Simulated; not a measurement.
# Si: relaxation, part 3 of 4

Aim: relax the structure. Runs: cell and atoms relaxed (PAW); cell relaxed at 1 GPa (PAW); cell relaxed at 2 GPa (PAW); cell relaxed at 4 GPa (PAW); cell relaxed at 7 GPa (PAW).

DFT r²SCAN. Earlier steps stand in the parts before.

### Step 6. Cell relaxed at 4 GPa, PAW

This is Si in the hcp structure; at room conditions it is diamond.

input.yaml

```yaml
crystal:
  lattice:
    - [2.64117193105, 0.0, 0.0]
    - [-1.32058596552, 2.28732198805, 0.0]
    - [0.0, 0.0, 4.54003432816]
  atoms:
    - { symbol: Si, position: [0.333333333333, 0.666666666667, 0.25] }
    - { symbol: Si, position: [0.666666666667, 0.333333333333, 0.75] }
kpoints:
  mp_grid: { grid: [22, 22, 12] }
scf:
  occupations: { method: fermi_dirac, width: 0.1 }
hamiltonian:
  xc: r2scan
  pseudopotentials: { kind: paw }
relax:
  f_tol: 0.002
  max_steps: 80
  cell: { p_target: 4 }
output:
  forces: true
  stress: true
```

Command:

```sh
$ dft run input.yaml --threads 1 --pin off --max-ram 3072MiB --backend cpu --events-out ev --progress --plain --runs-dir out
```

The program printed:

```text
Engine: dft
Pseudopotentials: kind: paw
Pseudopotential: Si, paw, valence charge 4, recommended cutoff 500 eV (meta_gga), Si.paw
Functional definition: r2SCAN
  parameter k0 = 0.174
  parameter k1 = 0.065
  parameter a1 = 4.9479
  exchange = r2scan_x(k0 = k0, k1 = k1, a1 = a1)
  correlation = r2scan_c
Crystal: 2 atoms, lattice volume = 27.427 Å³
Basis set: ecut = 500 eV, 713 PW (Γ), exchange–correlation on 80×80×144 points (64 copies of the dense FFT grid, shifted against one another)
Bands: 8, of which v1, the nominal top of the filled ones, is band 4 counted from 1 (3 counted from 0)
Symmetry: 24 space group operations
Space group: P63/mmc (ITA 194), of the structure as read, at distance tolerance 3.0e-5 Å
k-points: 364 of 5808
Non-local potential: Si, projectors of the file, l = 0: 2, l = 1: 2, l = 2: 2
PAW form: soft (Blöchl's): semilocal exchange-correlation on the pseudo side does not see the compensation charge
PAW frozen core: Si, regenerated for the run's functional (the file was generated under x = pbe(κ = 0.804, μ = 0.2195149727645171), c = pbe(β = 0.06672455060314922))
PAW one-centre angular grid: Si, 302 points (default); XC on 160 Gauss nodes
Initial density: superposition of atomic densities (neutral atoms: chi_scale 0, normalization atom), corrected by the library's trained network
Initial wavefunctions: pseudopotential atomic-orbital guess
Functional: x = r2scan, c = r2scan; τ floored in thin density (d = 2e-4 eV/Å³)
SCF iter   1: F=—  HF=-1276.738316 eV  |F-HF|=—  |Δ(HF+E_count)|=         —  Δρ=7.31e-3  dr2=1.28e-2  dr2_τ=1.00e-2  ethr=1.77e-3  ⟨swp⟩=5.0  Hψ=23644  notcnv=0
preconditioner: auto → none  [metal: Δε(μ)=0.026 eV  Ē_g=11.128 eV  σ=0.100 eV  W_gap=0.06  n_scr=2 (ndim 8)  ℏωp=20.1 eV  f_vac=0.000  D(μ)=0.67/eV (n_scr^D=2)  sad-step TF]
SCF iter   2: F=—  HF=-1276.762284 eV  |F-HF|=—  |Δ(HF+E_count)|=   2.40e-2  Δρ=5.44e-3  dr2=7.05e-3  dr2_τ=9.85e-6  ethr=1.60e-4  ⟨swp⟩=2.2  Hψ=8610  notcnv=0  defer=53
SCF iter   3: F=—  HF=-1276.761425 eV  |F-HF|=—  |Δ(HF+E_count)|=   8.59e-4  Δρ=4.47e-4  dr2=3.95e-5  dr2_τ=5.01e-6  ethr=8.81e-5  ⟨swp⟩=2.3  Hψ=4227  notcnv=0  defer=53
SCF iter   4: F=—  HF=-1276.761548 eV  |F-HF|=—  |Δ(HF+E_count)|=   1.23e-4  Δρ=2.50e-4  dr2=1.15e-5  dr2_τ=1.87e-7  ethr=4.94e-7  ⟨swp⟩=2.0  Hψ=4355  notcnv=0  defer=53
SCF iter   5: F=—  HF=-1276.761590 eV  |F-HF|=—  |Δ(HF+E_count)|=   4.15e-5  Δρ=3.29e-5  dr2=1.68e-7  dr2_τ=1.44e-9  ethr=1.44e-7  ⟨swp⟩=2.0  Hψ=4376  notcnv=0  defer=53
SCF iter   6: F=-1276.761590 eV  HF=-1276.761590 eV  |F-HF|=2.81e-8  |Δ(HF+E_count)|=   7.78e-7  Δρ=6.13e-6  dr2=7.91e-9  dr2_τ=4.65e-11  ethr=1.25e-9  ⟨swp⟩=4.7  Hψ=9232  notcnv=0
SCF 1 converged in 6 iterations: F = -1276.761590 eV  dr2 = 7.91e-9
relax step   1: F+E_penalty+E_count = -1276.76159034 eV  Δ(F+E_penalty+E_count) = +0.000e0 eV  max|allowed force component| = 8.327e-17 eV/Å  Δτ_max = 0.0000 Å  P = +0.026 GPa  Ω = 27.427 Å³  (6 SCF iters, dr2 threshold 1.00e-7 eV, accepted)
Crystal: 2 atoms, lattice volume = 26.699 Å³
Basis set: ecut = 500 eV, 701 PW (Γ), exchange–correlation on 80×80×144 points (64 copies of the dense FFT grid, shifted against one another)
Initial density: handed on by an earlier stage of this run
Initial wavefunctions: those handed on with the density
iter 1 solved again at ethr=2.76e-6 eV; its pass at ethr=3.10e-3 eV (dr2=2.21e-4 eV) is discarded
SCF iter   1: F=—  HF=-1276.755024 eV  |F-HF|=—  |Δ(HF+E_count)|=         —  Δρ=8.97e-4  dr2=2.10e-4  dr2_τ=3.58e-4  ethr=2.76e-6  ⟨swp⟩=2.3  Hψ=25553  notcnv=0
preconditioner: auto → none  [metal: Δε(μ)=0.012 eV  Ē_g=11.319 eV  σ=0.100 eV  W_gap=0.03  n_scr=2 (ndim 8)  ℏωp=20.3 eV  f_vac=0.000  D(μ)=0.65/eV (n_scr^D=2)]
SCF iter   2: F=—  HF=-1276.755756 eV  |F-HF|=—  |Δ(HF+E_count)|=   7.32e-4  Δρ=5.82e-4  dr2=7.73e-5  dr2_τ=2.15e-7  ethr=2.63e-6  ⟨swp⟩=2.0  Hψ=4388  notcnv=0
SCF iter   3: F=—  HF=-1276.755766 eV  |F-HF|=—  |Δ(HF+E_count)|=   1.07e-5  Δρ=1.22e-4  dr2=3.29e-6  dr2_τ=9.78e-8  ethr=9.66e-7  ⟨swp⟩=2.1  Hψ=4293  notcnv=0
SCF iter   4: F=-1276.755768 eV  HF=-1276.755768 eV  |F-HF|=1.37e-7  |Δ(HF+E_count)|=   1.84e-6  Δρ=2.47e-5  dr2=1.26e-7  dr2_τ=1.42e-9  ethr=2.50e-9  ⟨swp⟩=3.0  Hψ=11140  notcnv=0
SCF 2 converged in 4 iterations: F = -1276.755768 eV  dr2 = 1.26e-7
relax step   2: F+E_penalty+E_count = -1276.75576845 eV  Δ(F+E_penalty+E_count) = +5.822e-3 eV  max|allowed force component| = 2.498e-16 eV/Å  Δτ_max = 0.0000 Å  P = +2.625 GPa  Ω = 26.699 Å³  energy of the carried Pulay correction = +3.527e-5 eV  (4 SCF iters, dr2 threshold 2.00e-7 eV, accepted)
Crystal: 2 atoms, lattice volume = 26.332 Å³
Basis set: ecut = 500 eV, 665 PW (Γ), exchange–correlation on 80×80×144 points (64 copies of the dense FFT grid, shifted against one another)
iter 1 solved again at ethr=6.53e-7 eV; its pass at ethr=3.10e-3 eV (dr2=5.22e-5 eV) is discarded
SCF iter   1: F=—  HF=-1276.747853 eV  |F-HF|=—  |Δ(HF+E_count)|=         —  Δρ=4.41e-4  dr2=4.96e-5  dr2_τ=1.01e-4  ethr=6.53e-7  ⟨swp⟩=2.3  Hψ=24672  notcnv=0
preconditioner: auto → none  [metal: Δε(μ)=0.008 eV  Ē_g=11.427 eV  σ=0.100 eV  W_gap=0.02  n_scr=2 (ndim 8)  ℏωp=20.5 eV  f_vac=0.000  D(μ)=0.65/eV (n_scr^D=2)]
SCF iter   2: F=—  HF=-1276.748048 eV  |F-HF|=—  |Δ(HF+E_count)|=   1.95e-4  Δρ=2.90e-4  dr2=1.87e-5  dr2_τ=5.08e-8  ethr=6.21e-7  ⟨swp⟩=2.0  Hψ=4385  notcnv=0
SCF iter   3: F=—  HF=-1276.748049 eV  |F-HF|=—  |Δ(HF+E_count)|=   1.45e-6  Δρ=6.32e-5  dr2=8.52e-7  dr2_τ=2.61e-8  ethr=2.34e-7  ⟨swp⟩=2.1  Hψ=4290  notcnv=0
SCF iter   4: F=-1276.748050 eV  HF=-1276.748050 eV  |F-HF|=4.52e-8  |Δ(HF+E_count)|=   4.88e-7  Δρ=1.42e-5  dr2=3.99e-8  dr2_τ=4.88e-10  ethr=2.50e-9  ⟨swp⟩=4.0  Hψ=8829  notcnv=0
SCF 3 converged in 4 iterations: F = -1276.748050 eV  dr2 = 3.99e-8
relax step   3: F+E_penalty+E_count = -1276.74804984 eV  Δ(F+E_penalty+E_count) = +7.719e-3 eV  max|allowed force component| = 1.018e-16 eV/Å  Δτ_max = 0.0000 Å  P = +4.137 GPa  Ω = 26.332 Å³  energy of the carried Pulay correction = +5.344e-5 eV  (4 SCF iters, dr2 threshold 2.00e-7 eV, accepted)
Crystal: 2 atoms, lattice volume = 26.366 Å³
iter 1 solved again at ethr=1.39e-8 eV; its pass at ethr=3.10e-3 eV (dr2=1.11e-6 eV) is discarded
SCF iter   1: F=—  HF=-1276.748920 eV  |F-HF|=—  |Δ(HF+E_count)|=         —  Δρ=6.25e-5  dr2=1.04e-6  dr2_τ=9.21e-7  ethr=1.39e-8  ⟨swp⟩=2.4  Hψ=24609  notcnv=0
preconditioner: auto → none  [metal: Δε(μ)=0.015 eV  Ē_g=11.416 eV  σ=0.100 eV  W_gap=0.04  n_scr=2 (ndim 8)  ℏωp=20.5 eV  f_vac=0.000  D(μ)=0.65/eV (n_scr^D=2)]
SCF iter   2: F=—  HF=-1276.748922 eV  |F-HF|=—  |Δ(HF+E_count)|=   2.48e-6  Δρ=3.54e-5  dr2=2.91e-7  dr2_τ=7.49e-10  ethr=1.31e-8  ⟨swp⟩=2.0  Hψ=4368  notcnv=0
SCF iter   3: F=-1276.748922 eV  HF=-1276.748922 eV  |F-HF|=5.76e-10  |Δ(HF+E_count)|=   2.37e-8  Δρ=3.67e-6  dr2=3.31e-9  dr2_τ=1.44e-10  ethr=1.34e-9  ⟨swp⟩=4.2  Hψ=8940  notcnv=0
SCF 4 converged in 3 iterations: F = -1276.748922 eV  dr2 = 3.31e-9
relax step   4: F+E_penalty+E_count = -1276.74892228 eV  Δ(F+E_penalty+E_count) = -8.724e-4 eV  max|allowed force component| = 5.551e-17 eV/Å  Δτ_max = 0.0000 Å  P = +3.995 GPa  Ω = 26.366 Å³  energy of the carried Pulay correction = +5.174e-5 eV  (3 SCF iters, dr2 threshold 1.07e-7 eV, accepted)
Initial wavefunctions: pseudopotential atomic-orbital guess (no wavefunctions were taken with the density)
iter 1 solved again at ethr=2.55e-9 eV; its pass at ethr=3.10e-3 eV (dr2=2.04e-7 eV) is discarded
SCF iter   1: F=—  HF=-1276.748862 eV  |F-HF|=—  |Δ(HF+E_count)|=         —  Δρ=1.60e-5  dr2=8.05e-9  dr2_τ=1.12e-8  ethr=2.55e-9  ⟨swp⟩=3.9  Hψ=33581  notcnv=0
preconditioner: auto → none  [metal: Δε(μ)=0.016 eV  Ē_g=11.416 eV  σ=0.100 eV  W_gap=0.04  n_scr=2 (ndim 8)  ℏωp=20.5 eV  f_vac=0.000  D(μ)=0.65/eV (n_scr^D=2)]
SCF iter   2: F=—  HF=-1276.748862 eV  |F-HF|=—  |Δ(HF+E_count)|=   7.48e-8  Δρ=8.22e-6  dr2=2.00e-9  dr2_τ=1.72e-10  ethr=1.01e-10  ⟨swp⟩=2.0  Hψ=4391  notcnv=0
SCF iter   3: F=—  HF=-1276.748862 eV  |F-HF|=—  |Δ(HF+E_count)|=   3.55e-8  Δρ=5.82e-7  dr2=5.50e-11  dr2_τ=1.49e-12  ethr=2.50e-11  ⟨swp⟩=2.0  Hψ=4482  notcnv=0
SCF iter   4: F=-1276.748862 eV  HF=-1276.748862 eV  |F-HF|=3.41e-11  |Δ(HF+E_count)|=  1.65e-10  Δρ=2.98e-7  dr2=1.61e-11  dr2_τ=2.14e-13  ethr=1.00e-12  ⟨swp⟩=5.5  Hψ=10658  notcnv=0
SCF 5 converged in 4 iterations: F = -1276.748862 eV  dr2 = 1.61e-11
relax step   5: F+E_penalty+E_count = -1276.74886200 eV  Δ(F+E_penalty+E_count) = +6.028e-5 eV  max|allowed force component| = 5.551e-17 eV/Å  Δτ_max = 0.0000 Å  P = +3.997 GPa  Ω = 26.366 Å³  stress off target by 1.14e-2 GPa  SCF on the basis re-selected at this cell (its energy is not comparable with the rows above)  (4 SCF iters)
basis re-selected at this cell: Δ(F+E_penalty+E_count) = +6.028e-5 eV, ΔP = +0.002 GPa vs the last step (what re-selecting the basis moved, of the pressure what is left beyond the Pulay correction that the steps carried, after the strain that the cell walked since its last selection, with what the two solves' SCF thresholds leave and, on support functions, any second-order correction that the steps lacked; it is no measure of the basis error at this ecutwfc). This SCF's stress stands 1.14e-2 GPa from its target on what of the cell is left free (relax.cell.stress_tol is 5.00e-2 GPa) and its largest allowed force component is 5.55e-17 eV/Å (relax.f_tol is 2.00e-3 eV/Å): within both
SCF converged after 4 iterations
Free energy (F): -1276.748862 eV
Harris-Foulkes:  -1276.748862 eV  (|F-HF|=3.41e-11)
Internal energy: -1276.727028 eV  (E = F + TS)
E sigma→0 (E₀):  -1276.737945 eV
Entropy (-TS):   -0.021834 eV (-10.917 meV/atom)
Fermi energy:    12.142212 eV
--- Per-component energies (eV) ---
  E_band       = 45.372180
  E_kinetic    = 86.100734
  E_local      = 13.959011  (includes V_loc(G=0)·N_el)
  E_nonlocal   = 48.170084
  E_hartree    = 0.592094
  E_xc         = -105.763219
  E_vxc        = -104.533596  (∫ρ·V_xc dr)
  E_paw        = -1038.040408  (= ΣΔE_a)
  E_vpaw       = -4.101504  (= ΣTr[D̂ρ^β])
  E_aug_tail   = 0.000010  (compensation charges beyond the density's cutoff)
  E_vtau       = 4.593247  (kinetic-family band-sum trace: ∫τ·v_τ [+ j·A + Jᵃ·Aᵃ] dr)
  E_ewald      = -281.592468
  E_core_change = -0.152866  (= ΣΔE_core)
  E_smearing   = -0.021834  (= −TS)
  E_closure    = 0.000000  (closes the sum)
  Σ components = -1276.748862   (vs F -1276.748862, Δ=0.00e0)
--- Forces (eV/Å), atoms counted from 1 ---
  atom   1  Si     0.00000000    -0.00000000     0.00000000
  atom   2  Si    -0.00000000     0.00000000     0.00000000
  max |Σ_I F_I| component: 3.70e-17 eV/Å
--- Stress (GPa, compression-positive) ---
        3.990077      -0.000000       0.000000
        0.000000       3.990077       0.000000
        0.000000       0.000000       4.011394
  P = ⅓ Tr σ = 3.9972 GPa (39.972 kbar)
--- Relaxed structure (4 steps of the walk, 4 accepted, 1 SCFs on fresh bases) ---
  F+E_penalty+E_count = -1276.74886200 eV   max|allowed force component| = 5.551e-17 eV/Å   (the final SCF, on the basis selected at the relaxed cell)
  cell:  # Å, volume = 26.3661 Å³
    - [2.61013329216005, -2.8528307727689458e-12, 0.0]
    - [-1.3050666460775544, 2.26044173827554, 0.0]
    - [0.0, 0.0, 4.468782794493704]
  atoms:
    - { symbol: Si, position: [0.33333333333333337, 0.6666666666666667, 0.25] }
    - { symbol: Si, position: [0.6666666666666669, 0.33333333333333337, 0.75] }
```

Run time: 24 s. Hardware: 1 thread of Intel Xeon Platinum 8488C (Sapphire Rapids), shared host; peak memory 0.49 GiB.

Relaxation path:

```csv
step,energy from step 1 (eV/cell),largest force component (eV/Å),pressure (GPa),volume (Å³)
1,0.0000,0.0000,0.03,27.43
2,0.0058,0.0000,2.62,26.70
3,0.0135,0.0000,4.14,26.33
4,0.0127,0.0000,3.99,26.37
5,0.0127,0.0000,4.00,26.37
```

Step 1 is the start. Step 5 repeats the geometry before on a plane-wave basis chosen anew for that cell, so the energy can jump there without any move; the table keeps such jumps.

| input's cell | before | after | change |
| --- | --- | --- | --- |
| a (Å) | 2.641 | 2.610 | -1.2 % |
| b (Å) | 2.641 | 2.610 | -1.2 % |
| c (Å) | 4.540 | 4.469 | -1.6 % |
| volume (Å³/atom) | 13.71 | 13.18 | -3.9 % |

[end of part 3 of 4]
